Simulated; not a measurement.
# GaN: symmetry broken, then relaxed, part 3 of 3

The task, for GaN: break the symmetry and see whether a relaxation comes back.

DFT PBE, scalar-relativistic, plane waves, PAW. The steps go on from the part before.

## Step 6: The disturbance

The COD entry's cell or inner coordinates are ideal or old and differ from later refinements, so a difference from it is no clean test against experiment.

All atoms moved at random, sigma 0.15 Å a component, cell strained at random, sigma 0.01. Displacements in the unstrained cell, with the mean shift removed:

```csv
atom,ux (Å),uy (Å),uz (Å)
Ga1,0.127,-0.033,-0.011
Ga2,0.050,0.141,-0.010
N3,-0.252,-0.181,0.090
N4,0.075,0.074,-0.069
```

Strain (xx, yy, zz, yz, xz, xy; engineering shear): (-0.0108, 0.0010, -0.0005, 0.0014, 0.0190, 0.0099).

## Step 7: Single point of the disturbed structure

input.yaml reads:

```yaml
crystal:
  lattice:
    - [3.1837731275, 0.015934634, 0.0305224881]
    - [-1.5780867659, 2.7819907487, -0.0132477967]
    - [0.0497231218, 0.0037874603, 5.2405559596]
  atoms:
    - { symbol: Ga, position: [0.3669590917, 0.6547092346, 0.9969613805] }
    - { symbol: Ga, position: [0.7075340319, 0.3838120225, 0.497280391] }
    - { symbol: "N", position: [0.2224264279, 0.6017324553, 0.3930147166] }
    - { symbol: "N", position: [0.7030804485, 0.3597462877, 0.8627435118] }
basis:
  ecutwfc: 420
kpoints:
  mp_grid: { grid: [12, 12, 4] }
hamiltonian:
  xc: pbe
scf:
  occupations: { method: gaussian, width: 0.05 }
output:
  forces: true
  stress: true
  eigenvalues: true
  write_density: true
  write_potential: true
  elf: true
  volumetric_format: npy
```

Launch:

```bash
> dft run input.yaml --threads 2 --pin off --max-ram 5120MiB --backend cpu --events-out ev --progress --plain --runs-dir out
```

What it wrote, shortened:

```text
Warning: RAYON_NUM_THREADS=2 ignored (pool sized by the plan → 2); use --threads N
[...]
Pseudopotentials: kind: paw
Pseudopotential: Ga, paw, valence charge 13, recommended cutoff 420 eV (normal), Ga.paw
Pseudopotential: N, paw, valence charge 5, recommended cutoff 420 eV (normal), N.paw
Functional definition: PBE
[...]
Crystal: 4 atoms, lattice volume = 46.544 Å³
[...]
  atom   1  Ga    -1.53864009     0.86028735     0.57816555
  atom   2  Ga   -12.71612930    -6.35152895     4.39950372
  atom   3  N     13.64950568     6.67033538    -6.38193001
  atom   4  N      0.60525085    -1.17906015     1.40426500
[...]
--- Stress (GPa, compression-positive) ---
       52.899150      22.325965     -25.144794
       22.325960       6.455310      -8.403653
      -25.144794      -8.403657       9.653176
  P = ⅓ Tr σ = 23.0025 GPa (230.025 kbar)
--- Band table (eV; the first three rows and the last of 292) ---
[... band rows left out ...]
[...]
```

Wall time 17 s (2 threads of Arm Neoverse V2, shared host); peak memory 0.56 GiB.

Density in a lattice plane of the grid's cell (edges 3.18 and 5.24 Å, at 0.360 of the third edge), which holds Ga and N.

Ten even steps from '0' (0.07 e/Å³) to '9' (37.39 e/Å³):
```
00000000000000
00000000000000
00000000000000
00000000000000
00000000000000
00000000000000
00000000000000
00000000000000
00000000134200
00000000279510
00000000145300
00000000001000
00000000000000
00000000000000
00000000000000
00000000000000
00000000000000
00000000000000
00000000000000
00000000000000
```
Columns run along the first of these edges and rows up along the second, over one cell in 14 and 20 even steps from the bottom left corner. Atoms in the plane (fractional): Ga at (0.71, 0.50), N at (0.70, 0.86).

ELF in the same plane.

Ten even steps from '0' (0.03) to '9' (0.83):
```
52222369987898
73222479843599
84112489720489
73111479976799
42001358999997
20000135677764
10000122333322
22222122111122
35554221000012
57876321001013
89998521000014
99998622111136
99988631222247
88887531112246
67765321011134
34443210000012
12221110000000
11122122222211
21222234666543
32222247898886
```
Columns run along the first of these edges and rows up along the second, over one cell in 14 and 20 even steps from the bottom left corner. Atoms in the plane (fractional): Ga at (0.71, 0.50), N at (0.70, 0.86).

Both are smooth fields of the valence electrons: close to the nuclei they are not physical.

Maxima of ELF outside the ion cores: 0.87 on the N–Ga line, 0.6 Å from N; 0.84 in the shell around N, 0.7 Å from N.

## Step 8: Relaxation of the disturbed structure

input.yaml, as its differences from that of step 7:

```diff
@@ -22,5 +22,5 @@
   eigenvalues: true
-  write_density: true
-  write_potential: true
-  elf: true
-  volumetric_format: npy
+relax:
+  adjacent_minimum: "off"
+  f_tol: 0.01
+  max_steps: 80
```

Launch:

```bash
> dft run input.yaml --threads 2 --pin off --max-ram 5120MiB --backend cpu --events-out ev --progress --plain --runs-dir out
```

What it wrote, shortened:

```text
Warning: output.stress: scf.convergence.dr2_threshold = 1e-7 eV (the SCF's general default) is looser than the 4e-10 eV advised for a printed stress (1e-10 eV for each atom of the cell: 4). What an SCF threshold leaves in a stress goes as its square root, and in the free energy as the [...]
Warning: RAYON_NUM_THREADS=2 ignored (pool sized by the plan → 2); use --threads N
[...]
[... 3 set-up lines as earlier in the session ...]
[...]
       -1.663433      -0.156920       1.001356
  P = ⅓ Tr σ = 1.8153 GPa (18.153 kbar)
--- Band table (eV; the first three rows and the last of 292) ---
[... band rows left out ...]
[...]
--- Relaxed structure (6 steps of the walk, 6 accepted, 0 SCFs on fresh bases) ---
  F+E_penalty+E_count = -8335.82570132 eV   max|allowed force component| = 1.484e-3 eV/Å
  atoms:
    - { symbol: Ga, position: [0.331873718657075, 0.6672800285518707, 0.999535944502937] }
    - { symbol: Ga, position: [0.6655254698102898, 0.33253645617210864, 0.49951478838814417] }
    - { symbol: N, position: [0.33411085225962484, 0.669063715870972, 0.37548709995048885] }
    - { symbol: N, position: [0.6684899592730102, 0.3311197995050483, 0.87546216705843] }
```

It took 86 s on 2 threads of Arm Neoverse V2, shared host; peak memory 0.59 GiB.

Relaxation path:

| step | energy from step 1 (eV/cell) | largest force component (eV/Å) |
| --- | --- | --- |
| 1 | 0.0000 | 13.6495 |
| 2 | -1.7036 | 6.2049 |
| 3 | -2.6965 | 0.0443 |
| 4 | -2.6965 | 0.0442 |
| 5 | -2.6967 | 0.0015 |
| 6 | -2.6967 | 0.0015 |

Step 1 is the start.

## Step 9: What came out

The summary covers parts 1 to 3. Changes of volume or cell count from the first structure of part 1.

| quantity | value |
| --- | --- |
| cost of the disturbance (symmetry broken, then relaxed, step 3) | 725.7 meV/atom |
| end of the relaxation, from the reference (symmetry broken, then relaxed, step 3) | +0.0 meV/atom |
| final space group (symmetry broken, then relaxed, step 3) | P6_3mc (tolerance 0.05 Å; reference P6_3mc) |
| volume change (symmetry broken, then relaxed, step 3) | -0.01 % |
| cost of the disturbance (symmetry broken, then relaxed, step 6) | 677.1 meV/atom |
| end of the relaxation, from the reference (symmetry broken, then relaxed, step 6) | +2.9 meV/atom |
| final space group (symmetry broken, then relaxed, step 6) | Cm (tolerance 0.05 Å; reference P6_3mc) |

In words: Symmetry broken, then relaxed, step 3: it comes back to the reference (within 1.5 meV/atom), so the structure resists this disturbance. Symmetry broken, then relaxed, step 6: it ends 2.9 meV/atom above the reference, since the strained cell was held fixed. Where forces pass 15 eV/Å atoms stand far too close, the PAW spheres overlap strongly and those numbers are rough.
